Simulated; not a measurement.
# MnRu: single point with PBEsol

The system is MnRu.

```
Ru Mn
1.0
     2.62522    0.00000    0.00000
    -1.31261    2.27351    0.00000
     0.00000    0.00000    4.06551
Ru Mn
1 1
Cartesian
  0.0000 1.5157 0.0000
  1.3126 0.7578 2.0328
```

The cell comes from a database or a generator and needn't be the stable form of this composition.

```
Program             : unnamed code
Task                : single point
Functional          : PBEsol
Potentials or basis : built-in PAW
Cutoff              : 420 eV (not typed: the program's choice for these potentials)
k mesh              : 12 × 12 × 7
Occupations         : fermi-dirac, width 0.05 eV
Spin                : collinear spin, ferromagnetic start
Starting moments    : [1.0, 4.0] μB
```

* Pressure: -4.4 GPa
* Band gap on the k mesh: none (metal or under the smearing width)
* Net moment: 0.00 μB per cell
* Absolute moment: 0.00 μB per cell

Stress tensor (GPa, compression positive):
```
-4.82  0.00  0.00
 0.00 -4.82  0.00
 0.00  0.00 -3.46
```

Levels at points of the mesh, in eV from the Fermi level:
Spin up:
| k point | band 12 | band 13 | band 14 | band 15 | band 16 | band 17 | band 18 | band 19 |
| --- | --- | --- | --- | --- | --- | --- | --- | --- |
| (0.00, 0.00, 0.00) | -2.34 | -1.18 | -0.75 | -0.75 | -0.69 | -0.69 | 1.42 | 1.49 |
| (0.00, -0.50, 0.00) | -2.23 | -1.72 | -1.09 | -0.58 | 1.36 | 2.08 | 2.25 | 3.63 |
Spin down:
```csv
k point,band 13,band 14,band 15,band 16,band 17,band 18
"(0.00, 0.00, 0.00)",-1.18,-0.75,-0.75,-0.69,-0.69,1.42
"(0.00, -0.50, 0.00)",-1.72,-1.09,-0.58,1.36,2.08,2.25
```

Run time: 15 s on 2 threads of AMD EPYC 7R43 64-Core Processor (Zen 3) (shared host), peak memory 0.44 GiB.

Caveat: the starting moments collapsed, and a magnetic state may lie lower; the PAW data sets come from PBE, with cores solved anew for the run's functional, which leaves a small shift of forces and pressure; the starting moments weren't kept.
